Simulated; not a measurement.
# BIr4: one candidate of a structure search

Where does this trial cell of BIr4 go when cell and atoms are let free?

Program: an electronic-structure code. Level of theory: DFT PBE, scalar-relativistic, plane waves, PAW. These are calculated values, not measurements.

### Step 1. Starting point

It takes space group Pm-3m (No. 221, cubic). Conventional cell: a = 3.984 Å, b = 3.984 Å, c = 3.984 Å, α = 90.00°, β = 90.00°, γ = 90.00°. B (site symmetry m-3m) has 6 Ir at 1.99 Å as nearest neighbours. Ir (site symmetry 4/mmm) is surrounded by 2 B at 1.99 Å. Around Ir (site symmetry m-3m) lie 12 Ir at 2.82 Å.

Coordinates:

```
CELL_PARAMETERS angstrom
3.98397 0.00000 0.00000
0.00000 3.98397 0.00000
0.00000 0.00000 3.98397
ATOMIC_POSITIONS crystal
B 0.00000 0.00000 0.00000
Ir 0.50000 0.00000 0.00000
Ir 0.00000 0.50000 0.00000
Ir 0.00000 0.00000 0.50000
Ir 0.50000 0.50000 0.50000
```

Recipe of the guess: species swapped into a database cell of Co4N (Pm-3m, No. 221), with Ir on the Co sites and B on the N sites. Lengths come from tabulated atomic sizes and are only a guess.

### Step 2. The guess as it stands, on a coarse mesh

input.yaml

```yaml
crystal:
  lattice:
    - [3.98396737, 0.0, 0.0]
    - [0.0, 3.98396737, 0.0]
    - [0.0, 0.0, 3.98396737]
  atoms:
    - { symbol: B, position: [0.0, 0.0, 0.0] }
    - { symbol: Ir, position: [0.5, 0.0, 0.0] }
    - { symbol: Ir, position: [0.0, 0.5, 0.0] }
    - { symbol: Ir, position: [0.0, 0.0, 0.5] }
    - { symbol: Ir, position: [0.5, 0.5, 0.5] }
basis:
  ecutwfc: 420
kpoints:
  mp_grid: { grid: [4, 4, 4] }
hamiltonian:
  xc: pbe
scf:
  occupations: { method: gaussian, width: 0.1 }
  lower_state_search: "off"
output:
  forces: true
  stress: true
  eigenvalues: true
```

Run with:

```
$ dft run input.yaml --threads 1 --pin off --max-ram 2048MiB --backend cpu --events-out ev --progress --plain --runs-dir out
```

Standard output, shortened:

```text
Warning: RAYON_NUM_THREADS=1 ignored (pool sized by the plan → 1); use --threads N
[...]
Pseudopotentials: kind: paw
Pseudopotential: B, paw, valence charge 3, recommended cutoff 420 eV (normal), B.paw
Pseudopotential: Ir, paw, valence charge 17, recommended cutoff 420 eV (normal), Ir.paw
Functional definition: PBE
[...]
Crystal: 5 atoms, lattice volume = 63.234 Å³
Basis set: ecut = 420 eV, 1237 PW (Γ), exchange–correlation on 54×54×54 points (8 copies of the dense FFT grid, shifted against one another)
Bands: 43, of which v1, the nominal top of the filled ones, is band 36 counted from 1 (35 counted from 0)
Symmetry: 48 space group operations
Space group: Pm-3m (ITA 221), of the structure as read, at distance tolerance 4.0e-5 Å
k-points: 10 of 64
[...]
SCF iter   1: F=—  HF=-47894.834024 eV  |F-HF|=—  |Δ(HF+E_count)|=         —  Δρ=1.50e-2  dr2=9.08e-2  ethr=1.77e-3  ⟨swp⟩=5.5  Hψ=1500  notcnv=0
[...]
SCF iter   6: F=-47894.813282 eV  HF=-47894.813282 eV  |F-HF|=1.72e-8  |Δ(HF+E_count)|=   7.40e-8  Δρ=6.08e-6  dr2=2.78e-8  ethr=1.41e-10  ⟨swp⟩=7.9  Hψ=1693  notcnv=0
[...]
SCF converged after 6 iterations
Free energy (F): -47894.813282 eV
[...]
E sigma→0 (E₀):  -47894.795944 eV
Entropy (-TS):   -0.034677 eV (-6.935 meV/atom)
Fermi energy:    24.091562 eV
[...]
--- Forces (eV/Å), atoms counted from 1 ---
  atom   1  B     -0.00000000     0.00000000     0.00000000
  atom   2  Ir     0.00000000    -0.00000000     0.00000000
  atom   3  Ir     0.00000000    -0.00000000    -0.00000000
  atom   4  Ir     0.00000000     0.00000000    -0.00000000
  atom   5  Ir     0.00000000    -0.00000000     0.00000000
[...]
--- Stress (GPa, compression-positive) ---
       26.284291       0.000000       0.000000
       -0.000000      26.284291       0.000000
        0.000000       0.000000      26.284291
  P = ⅓ Tr σ = 26.2843 GPa (262.843 kbar)
--- Band table (eV; the first three rows and the last of 10) ---
[...]
```

Wall time 1.3 s (1 thread of Intel Xeon 6975P-C (Granite Rapids), shared host); peak memory 0.34 GiB.

Read-out: pressure 26.3 GPa, largest force 0.00 eV/Å, gap on this mesh none (metal). A cheap, loose relaxation comes first.

### Step 3. A loose first relaxation

input.yaml: that of step 2 with these lines changed.

```diff
@@ -24 +24,6 @@
   eigenvalues: true
+relax:
+  adjacent_minimum: "off"
+  f_tol: 0.04
+  max_steps: 70
+  cell: { stress_tol: 0.4 }
```

Run with:

```
$ dft run input.yaml --threads 1 --pin off --max-ram 2048MiB --backend cpu --events-out ev --progress --plain --runs-dir out
```

Standard output:

```text
Warning: RAYON_NUM_THREADS=1 ignored (pool sized by the plan → 1); use --threads N
Engine: dft, x86_64-unknown-linux-gnu
[... 4 set-up lines as earlier in the session ...]
  parameter kappa = 0.804
  parameter beta = 0.06672455060314922
  exchange = pbe_x(kappa = kappa, mu = beta*pi^2/3)
  correlation = pbe_c(beta = beta)
Crystal: 5 atoms, lattice volume = 63.234 Å³
Basis set: ecut = 420 eV, 1237 PW (Γ), exchange–correlation on 54×54×54 points (8 copies of the dense FFT grid, shifted against one another)
Bands: 43, of which v1, the nominal top of the filled ones, is band 36 counted from 1 (35 counted from 0)
[... 2 set-up lines as earlier in the session ...]
k-points: 10 of 64
Non-local potential: B, projectors of the file, l = 0: 2, l = 1: 2, l = 2: 1
Non-local potential: Ir, projectors of the file, l = 0: 3, l = 1: 2, l = 2: 2, l = 3: 1
PAW form: soft (Blöchl's): semilocal exchange-correlation on the pseudo side does not see the compensation charge
PAW one-centre angular grid: B, 110 points (default); XC on 64 Gauss nodes
PAW one-centre angular grid: Ir, 590 points (default); XC on 64 Gauss nodes
Initial density: superposition of atomic densities (neutral atoms: chi_scale 0, normalization atom), corrected by the library's trained network
Initial wavefunctions: pseudopotential atomic-orbital guess
Functional: x = pbe(κ = 0.804, μ = 0.2195149727645171), c = pbe(β = 0.06672455060314922)
SCF iter   1: F=—  HF=-47894.834024 eV  |F-HF|=—  |Δ(HF+E_count)|=         —  Δρ=1.50e-2  dr2=9.08e-2  ethr=1.77e-3  ⟨swp⟩=5.5  Hψ=1500  notcnv=0
preconditioner: auto → Kerker (q_TF=auto, 2.781 Å⁻¹)  [metal: Δε(μ)=0.045 eV  Ē_g=7.613 eV  σ=0.100 eV  W_gap=0.25  n_scr=26 (ndim 8)  ℏωp=29.2 eV  f_vac=0.000  D(μ)=6.20/eV (n_scr^D=80)]
SCF iter   2: F=—  HF=-47894.817806 eV  |F-HF|=—  |Δ(HF+E_count)|=   1.62e-2  Δρ=6.85e-3  dr2=2.15e-2  ethr=1.28e-4  ⟨swp⟩=1.0  Hψ=510  notcnv=0
SCF iter   3: F=—  HF=-47894.813282 eV  |F-HF|=—  |Δ(HF+E_count)|=   4.52e-3  Δρ=8.22e-4  dr2=3.52e-4  ethr=3.03e-5  ⟨swp⟩=2.4  Hψ=654  notcnv=0
SCF iter   4: F=—  HF=-47894.813291 eV  |F-HF|=—  |Δ(HF+E_count)|=   9.20e-6  Δρ=1.40e-4  dr2=1.97e-5  ethr=4.96e-7  ⟨swp⟩=2.0  Hψ=553  notcnv=0
SCF iter   5: F=—  HF=-47894.813283 eV  |F-HF|=—  |Δ(HF+E_count)|=   8.27e-6  Δρ=2.93e-5  dr2=7.04e-7  ethr=2.78e-8  ⟨swp⟩=2.2  Hψ=605  notcnv=0
SCF iter   6: F=-47894.813282 eV  HF=-47894.813282 eV  |F-HF|=1.72e-8  |Δ(HF+E_count)|=   7.40e-8  Δρ=6.08e-6  dr2=2.78e-8  ethr=1.41e-10  ⟨swp⟩=7.9  Hψ=1693  notcnv=0
SCF 1 converged in 6 iterations: F = -47894.813282 eV  dr2 = 2.78e-8
relax step   1: F+E_penalty+E_count = -47894.81328243 eV  Δ(F+E_penalty+E_count) = +0.000e0 eV  max|allowed force component| = 3.744e-29 eV/Å  Δτ_max = 0.0000 Å  P = +26.284 GPa  Ω = 63.234 Å³  (6 SCF iters, dr2 threshold 1.00e-7 eV, accepted)
Crystal: 5 atoms, lattice volume = 71.236 Å³
Basis set: ecut = 420 eV, 1357 PW (Γ), exchange–correlation on 54×54×54 points (8 copies of the dense FFT grid, shifted against one another)
Initial density: handed on by an earlier stage of this run
Initial wavefunctions: those handed on with the density
iter 1 solved again at ethr=8.39e-4 eV; its pass at ethr=3.10e-3 eV (dr2=5.95e-1 eV) is discarded
SCF iter   1: F=—  HF=-47895.224053 eV  |F-HF|=—  |Δ(HF+E_count)|=         —  Δρ=2.10e-2  dr2=6.02e-1  ethr=8.39e-4  ⟨swp⟩=1.0  Hψ=1792  notcnv=0
preconditioner: auto → Kerker (q_TF=auto, 2.727 Å⁻¹)  [metal: Δε(μ)=0.070 eV  Ē_g=6.634 eV  σ=0.100 eV  W_gap=0.36  n_scr=26 (ndim 8)  ℏωp=27.5 eV  f_vac=0.000  D(μ)=8.76/eV (n_scr^D=122)]
SCF iter   2: F=—  HF=-47895.121871 eV  |F-HF|=—  |Δ(HF+E_count)|=   1.02e-1  Δρ=1.12e-2  dr2=1.87e-1  ethr=8.39e-4  ⟨swp⟩=2.0  Hψ=625  notcnv=0
SCF iter   3: F=—  HF=-47895.081935 eV  |F-HF|=—  |Δ(HF+E_count)|=   3.99e-2  Δρ=1.83e-3  dr2=2.08e-3  ethr=2.64e-4  ⟨swp⟩=2.0  Hψ=688  notcnv=0  defer=5
SCF iter   4: F=—  HF=-47895.081601 eV  |F-HF|=—  |Δ(HF+E_count)|=   3.34e-4  Δρ=4.74e-4  dr2=3.20e-4  ethr=2.93e-6  ⟨swp⟩=2.0  Hψ=634  notcnv=0  defer=5
SCF iter   5: F=—  HF=-47895.081508 eV  |F-HF|=—  |Δ(HF+E_count)|=   9.23e-5  Δρ=8.87e-5  dr2=8.93e-6  ethr=4.51e-7  ⟨swp⟩=2.0  Hψ=539  notcnv=0  defer=5
SCF iter   6: F=—  HF=-47895.081508 eV  |F-HF|=—  |Δ(HF+E_count)|=   7.09e-7  Δρ=2.87e-5  dr2=6.89e-7  ethr=1.26e-8  ⟨swp⟩=2.1  Hψ=531  notcnv=0  defer=5
SCF iter   7: F=-47895.081508 eV  HF=-47895.081508 eV  |F-HF|=2.81e-9  |Δ(HF+E_count)|=   1.02e-7  Δρ=3.96e-6  dr2=1.16e-8  ethr=7.04e-10  ⟨swp⟩=7.6  Hψ=1485  notcnv=0
SCF 2 converged in 7 iterations: F = -47895.081508 eV  dr2 = 1.16e-8
relax step   2: F+E_penalty+E_count = -47895.08150764 eV  Δ(F+E_penalty+E_count) = -2.682e-1 eV  max|allowed force component| = 1.720e-29 eV/Å  Δτ_max = 0.0000 Å  P = -11.090 GPa  Ω = 71.236 Å³  energy of the carried Pulay correction = -5.621e-3 eV  (7 SCF iters, dr2 threshold 5.00e-7 eV, accepted)
Crystal: 5 atoms, lattice volume = 68.658 Å³
iter 1 solved again at ethr=5.54e-5 eV; its pass at ethr=3.10e-3 eV (dr2=3.93e-2 eV) is discarded
SCF iter   1: F=—  HF=-47895.199153 eV  |F-HF|=—  |Δ(HF+E_count)|=         —  Δρ=5.58e-3  dr2=3.82e-2  ethr=5.54e-5  ⟨swp⟩=1.0  Hψ=1765  notcnv=0
preconditioner: auto → Kerker (q_TF=auto, 2.744 Å⁻¹)  [metal: Δε(μ)=0.019 eV  Ē_g=6.893 eV  σ=0.100 eV  W_gap=0.11  n_scr=26 (ndim 8)  ℏωp=28.0 eV  f_vac=0.000  D(μ)=7.05/eV (n_scr^D=80)]
SCF iter   2: F=—  HF=-47895.192449 eV  |F-HF|=—  |Δ(HF+E_count)|=   6.70e-3  Δρ=3.16e-3  dr2=1.35e-2  ethr=5.38e-5  ⟨swp⟩=1.8  Hψ=439  notcnv=0
SCF iter   3: F=—  HF=-47895.188966 eV  |F-HF|=—  |Δ(HF+E_count)|=   3.48e-3  Δρ=4.23e-4  dr2=1.54e-4  ethr=1.91e-5  ⟨swp⟩=2.0  Hψ=544  notcnv=0
SCF iter   4: F=—  HF=-47895.188926 eV  |F-HF|=—  |Δ(HF+E_count)|=   3.95e-5  Δρ=7.93e-5  dr2=7.22e-6  ethr=2.17e-7  ⟨swp⟩=2.1  Hψ=608  notcnv=0
iter 5 did not close the SCF: its close was put off for the readings that it lacked (scf_convergence_deferred on its scf_iter line)
SCF iter   5: F=-47895.188925 eV  HF=-47895.188925 eV  |F-HF|=2.21e-7  |Δ(HF+E_count)|=   1.28e-6  Δρ=2.52e-5  dr2=4.83e-7  ethr=1.02e-8  ⟨swp⟩=2.3  Hψ=646  notcnv=0
SCF iter   6: F=-47895.188925 eV  HF=-47895.188925 eV  |F-HF|=3.67e-9  |Δ(HF+E_count)|=   6.51e-8  Δρ=4.95e-6  dr2=1.75e-8  ethr=6.80e-10  ⟨swp⟩=2.7  Hψ=1427  notcnv=0
SCF 3 converged in 6 iterations: F = -47895.188925 eV  dr2 = 1.75e-8
relax step   3: F+E_penalty+E_count = -47895.18892504 eV  Δ(F+E_penalty+E_count) = -1.074e-1 eV  max|allowed force component| = 3.793e-30 eV/Å  Δτ_max = 0.0000 Å  P = -1.704 GPa  Ω = 68.658 Å³  energy of the carried Pulay correction = -3.884e-3 eV  (6 SCF iters, dr2 threshold 5.00e-7 eV, accepted)
Crystal: 5 atoms, lattice volume = 68.210 Å³
iter 1 solved again at ethr=1.90e-6 eV; its pass at ethr=3.10e-3 eV (dr2=1.35e-3 eV) is discarded
SCF iter   1: F=—  HF=-47895.191791 eV  |F-HF|=—  |Δ(HF+E_count)|=         —  Δρ=1.05e-3  dr2=1.36e-3  ethr=1.90e-6  ⟨swp⟩=2.2  Hψ=1715  notcnv=0
preconditioner: auto → Kerker (q_TF=auto, 2.747 Å⁻¹)  [metal: Δε(μ)=0.014 eV  Ē_g=6.948 eV  σ=0.100 eV  W_gap=0.08  n_scr=26 (ndim 8)  ℏωp=28.1 eV  f_vac=0.000  D(μ)=7.56/eV (n_scr^D=92)]
SCF iter   2: F=—  HF=-47895.191573 eV  |F-HF|=—  |Δ(HF+E_count)|=   2.18e-4  Δρ=5.86e-4  dr2=4.65e-4  ethr=1.90e-6  ⟨swp⟩=1.5  Hψ=435  notcnv=0
SCF iter   3: F=—  HF=-47895.191427 eV  |F-HF|=—  |Δ(HF+E_count)|=   1.46e-4  Δρ=7.38e-5  dr2=6.08e-6  ethr=6.54e-7  ⟨swp⟩=2.0  Hψ=521  notcnv=0
iter 4 did not close the SCF: its close was put off for the readings that it lacked (scf_convergence_deferred on its scf_iter line)
SCF iter   4: F=-47895.191426 eV  HF=-47895.191426 eV  |F-HF|=5.34e-8  |Δ(HF+E_count)|=   1.13e-6  Δρ=1.28e-5  dr2=1.14e-7  ethr=8.56e-9  ⟨swp⟩=2.0  Hψ=604  notcnv=0
iter 5 did not close the SCF: its close was put off for the readings that it lacked (scf_convergence_deferred on its scf_iter line)
SCF iter   5: F=-47895.191426 eV  HF=-47895.191426 eV  |F-HF|=3.52e-9  |Δ(HF+E_count)|=   9.69e-9  Δρ=3.13e-6  dr2=9.01e-9  ethr=1.60e-10  ⟨swp⟩=2.0  Hψ=582  notcnv=0
SCF iter   6: F=-47895.191426 eV  HF=-47895.191426 eV  |F-HF|=5.82e-11  |Δ(HF+E_count)|=   1.06e-9  Δρ=6.99e-7  dr2=3.22e-10  ethr=1.27e-11  ⟨swp⟩=1.0  Hψ=1070  notcnv=0
SCF 4 converged in 6 iterations: F = -47895.191426 eV  dr2 = 3.22e-10
relax step   4: F+E_penalty+E_count = -47895.19142585 eV  Δ(F+E_penalty+E_count) = -2.501e-3 eV  max|allowed force component| = 2.346e-29 eV/Å  Δτ_max = 0.0000 Å  P = +0.148 GPa  Ω = 68.210 Å³  energy of the carried Pulay correction = -3.575e-3 eV  (6 SCF iters, dr2 threshold 5.00e-7 eV, accepted)
Basis set: ecut = 420 eV, 1357 PW (Γ), exchange–correlation on 60×60×60 points (8 copies of the dense FFT grid, shifted against one another)
Initial wavefunctions: pseudopotential atomic-orbital guess (no wavefunctions were taken with the density)
iter 1 solved again at ethr=1.68e-7 eV; its pass at ethr=3.10e-3 eV (dr2=1.19e-4 eV) is discarded
SCF iter   1: F=—  HF=-47895.194184 eV  |F-HF|=—  |Δ(HF+E_count)|=         —  Δρ=6.14e-4  dr2=8.90e-6  ethr=1.68e-7  ⟨swp⟩=3.0  Hψ=2443  notcnv=0
preconditioner: auto → Kerker (q_TF=auto, 2.747 Å⁻¹)  [metal: Δε(μ)=0.014 eV  Ē_g=6.948 eV  σ=0.100 eV  W_gap=0.08  n_scr=26 (ndim 8)  ℏωp=28.1 eV  f_vac=0.000  D(μ)=7.73/eV (n_scr^D=92)]
SCF iter   2: F=—  HF=-47895.194526 eV  |F-HF|=—  |Δ(HF+E_count)|=   3.42e-4  Δρ=3.14e-4  dr2=2.30e-6  ethr=1.25e-8  ⟨swp⟩=1.1  Hψ=431  notcnv=0
SCF iter   3: F=—  HF=-47895.194668 eV  |F-HF|=—  |Δ(HF+E_count)|=   1.42e-4  Δρ=5.18e-6  dr2=4.40e-9  ethr=3.24e-9  ⟨swp⟩=2.5  Hψ=744  notcnv=0
iter 4 did not close the SCF: its close was put off for the readings that it lacked (scf_convergence_deferred on its scf_iter line)
SCF iter   4: F=-47895.194668 eV  HF=-47895.194668 eV  |F-HF|=8.73e-11  |Δ(HF+E_count)|=   6.82e-9  Δρ=8.28e-7  dr2=1.98e-10  ethr=6.20e-12  ⟨swp⟩=2.0  Hψ=598  notcnv=0
iter 5 did not close the SCF: its close was put off for the readings that it lacked (scf_convergence_deferred on its scf_iter line)
SCF iter   5: F=-47895.194668 eV  HF=-47895.194668 eV  |F-HF|=7.28e-12  |Δ(HF+E_count)|=  1.38e-10  Δρ=1.34e-7  dr2=1.18e-11  ethr=1.00e-12  ⟨swp⟩=1.0  Hψ=430  notcnv=0
SCF iter   6: F=-47895.194668 eV  HF=-47895.194668 eV  |F-HF|=2.18e-11  |Δ(HF+E_count)|=  2.18e-11  Δρ=2.27e-8  dr2=2.24e-13  ethr=1.00e-12  ⟨swp⟩=1.2  Hψ=933  notcnv=0
SCF 5 converged in 6 iterations: F = -47895.194668 eV  dr2 = 2.24e-13
relax step   5: F+E_penalty+E_count = -47895.19466843 eV  Δ(F+E_penalty+E_count) = -3.243e-3 eV  max|allowed force component| = 2.382e-29 eV/Å  Δτ_max = 0.0000 Å  P = +0.148 GPa  Ω = 68.210 Å³  stress off target by 1.48e-1 GPa  SCF on the basis re-selected at this cell (its energy is not comparable with the rows above)  (6 SCF iters)
basis re-selected at this cell: Δ(F+E_penalty+E_count) = -3.243e-3 eV, ΔP = +0.000 GPa vs the last step (what re-selecting the basis moved, of the pressure what is left beyond the Pulay correction that the steps carried, after the strain that the cell walked since its last selection, with what the two solves' SCF thresholds leave and, on support functions, any second-order correction that the steps lacked; it is no measure of the basis error at this ecutwfc). The dense FFT grid was sized anew with the basis: this SCF ran on 30×30×30 points, the steps before it on 27×27×27, so part of this shift can come from that change (see relax.cell in the input reference). This SCF's stress stands 1.48e-1 GPa from its target on what of the cell is left free (relax.cell.stress_tol is 4.00e-1 GPa) and its largest allowed force component is 2.38e-29 eV/Å (relax.f_tol is 4.00e-2 eV/Å): within both
SCF converged after 6 iterations
Free energy (F): -47895.194668 eV
Harris-Foulkes:  -47895.194668 eV  (|F-HF|=2.18e-11)
Internal energy: -47895.156025 eV  (E = F + TS)
E sigma→0 (E₀):  -47895.175347 eV
Entropy (-TS):   -0.038643 eV (-7.729 meV/atom)
Fermi energy:    21.863252 eV
--- Per-component energies (eV) ---
  E_band       = -524.658944
  E_kinetic    = 2541.794384
  E_local      = -4967.078782  (includes V_loc(G=0)·N_el)
  E_nonlocal   = 303.748124
  E_hartree    = 1881.925462
  E_xc         = -1102.315819
  E_vxc        = -1236.065482  (∫ρ·V_xc dr)
  E_paw        = -36972.877033  (= ΣΔE_a)
  E_vpaw       = -930.908406  (= ΣTr[D̂ρ^β])
  E_aug_tail   = 0.000299  (compensation charges beyond the density's cutoff)
  E_ewald      = -9580.352660
  E_smearing   = -0.038643  (= −TS)
  E_closure    = 0.000000  (closes the sum)
  Σ components = -47895.194668   (vs F -47895.194668, Δ=0.00e0)
--- Forces (eV/Å), atoms counted from 1 ---
  atom   1  B     -0.00000000     0.00000000     0.00000000
  atom   2  Ir    -0.00000000     0.00000000     0.00000000
  atom   3  Ir     0.00000000     0.00000000     0.00000000
  atom   4  Ir     0.00000000    -0.00000000    -0.00000000
  atom   5  Ir    -0.00000000     0.00000000    -0.00000000
  max |Σ_I F_I| component: 5.31e-29 eV/Å
--- Stress (GPa, compression-positive) ---
        0.148274      -0.000000       0.000000
       -0.000000       0.148274       0.000000
        0.000000       0.000000       0.148274
  P = ⅓ Tr σ = 0.1483 GPa (1.483 kbar)
--- Band table (eV; the first three rows and the last of 10) ---
  k-point 0: bands = ["-70.7215", "-70.6928", "-70.6928", "-70.0608", "-27.9069", "-27.9069", "-27.9069", "-27.4756", "-27.4756", "-27.4756", "-27.4615", "-27.4615", "-27.4615", "-26.8979", "-26.8979", "-26.8979", "9.1620", "13.7047", "15.7041", "15.7041", "15.7041", "15.7088", "15.7088", "18.5650", "18.5650", "18.5650", "19.8981", "19.8981", "19.8981", "20.0370", "20.0370", "22.0258", "22.0258", "22.2644", "22.4009", "22.4009", "22.4009", "22.9428", "22.9428", "22.9428", "26.9985", "26.9985", "26.9985"]
  k-point 1: bands = ["-70.7177", "-70.6965", "-70.6928", "-70.0609", "-27.8927", "-27.8927", "-27.8802", "-27.4897", "-27.4841", "-27.4841", "-27.4629", "-27.4610", "-27.4610", "-26.9147", "-26.9052", "-26.9052", "9.7422", "14.2410", "15.8890", "15.9978", "16.0352", "16.0352", "16.2625", "16.9952", "18.0957", "18.5641", "18.5641", "19.1395", "19.1395", "20.1545", "20.1998", "21.3787", "21.4445", "21.6828", "21.6828", "21.9021", "22.4025", "22.9452", "23.4765", "23.4765", "26.8163", "27.9768", "28.3090"]
  k-point 2: bands = ["-70.7117", "-70.7024", "-70.6928", "-70.0610", "-27.8774", "-27.8774", "-27.8503", "-27.5071", "-27.4983", "-27.4983", "-27.4642", "-27.4556", "-27.4556", "-26.9315", "-26.9127", "-26.9127", "10.6284", "14.1890", "15.9989", "16.1157", "16.5123", "16.6938", "16.6938", "17.0814", "17.4145", "17.5486", "17.5486", "19.2493", "20.0253", "20.0253", "20.0681", "20.0729", "20.0729", "20.2719", "20.6210", "21.6639", "22.4042", "22.9476", "24.2296", "24.2296", "27.2613", "27.3437", "29.5086"]
  k-point 9: bands = ["-70.7023", "-70.7023", "-70.7023", "-70.0611", "-28.1146", "-27.7136", "-27.7136", "-27.6374", "-27.6374", "-27.6374", "-27.3666", "-27.3666", "-27.3666", "-26.8932", "-26.8932", "-26.8932", "13.0896", "13.0896", "13.0896", "14.8886", "15.3271", "17.1669", "17.1669", "17.1669", "18.4470", "18.4470", "18.4470", "18.8977", "18.8977", "21.2372", "21.2372", "21.2372", "21.8607", "21.8607", "21.8607", "22.0895", "22.0895", "22.0895", "22.4776", "22.4776", "26.1480", "26.1480", "26.1480"]
--- Relaxed structure (4 steps of the walk, 4 accepted, 1 SCFs on fresh bases) ---
  F+E_penalty+E_count = -47895.19466843 eV   max|allowed force component| = 2.382e-29 eV/Å   (the final SCF, on the basis selected at the relaxed cell)
  cell:  # Å, volume = 68.2100 Å³
    - [4.085853452518992, -7.061743129419864e-34, -1.1555579666323415e-33]
    - [-1.925929944387236e-34, 4.085853452518992, 0.0]
    - [-8.9876730738071e-34, 0.0, 4.085853452518992]
  atoms:
    - { symbol: B, position: [-4.0285009169505325e-36, -3.9277883940332036e-36, -5.639901283746099e-36] }
    - { symbol: Ir, position: [0.49999999999999994, -2.5178130740606627e-38, 2.417100550185519e-36] }
    - { symbol: Ir, position: [2.4171005501813443e-35, 0.49999999999999994, 2.4171005501823302e-36] }
    - { symbol: Ir, position: [2.8199506418782174e-35, 1.989072327753971e-36, 0.49999999999999994] }
    - { symbol: Ir, position: [0.49999999999999994, 0.49999999999999994, 0.49999999999999994] }
```

It took 7.9 s on 1 thread of Intel Xeon 6975P-C (Granite Rapids), shared host; peak memory 0.37 GiB.

Step by step:

| step | E - E(step 1) (eV/cell) | largest force component (eV/Å) | pressure (GPa) | volume (Å³) |
| --- | --- | --- | --- | --- |
| 1 | 0.0000 | 0.0000 | 26.28 | 63.23 |
| 2 | -0.2682 | 0.0000 | -11.09 | 71.24 |
| 3 | -0.3756 | 0.0000 | -1.70 | 68.66 |
| 4 | -0.3781 | 0.0000 | 0.15 | 68.21 |
| 5 | -0.3814 | 0.0000 | 0.15 | 68.21 |

Step 1 is the start. Step 5 repeats the geometry before it on a plane-wave basis chosen anew for that cell, so its energy need not be comparable with the rows above.

|  | before | after | change |
| --- | --- | --- | --- |
| a (Å) | 3.984 | 4.086 | +2.6 % |
| b (Å) | 3.984 | 4.086 | +2.6 % |
| c (Å) | 3.984 | 4.086 | +2.6 % |
| volume (Å³/atom) | 12.65 | 13.64 | +7.9 % |
| shortest distance (Å) | 1.992 | 2.043 | +2.6 % |
| space group (0.01 Å) | Pm-3m | Pm-3m | same |

The run keeps the 48 symmetry operations of the start, so it could not have lowered the symmetry.

(Part 1 of 2 ends here.)
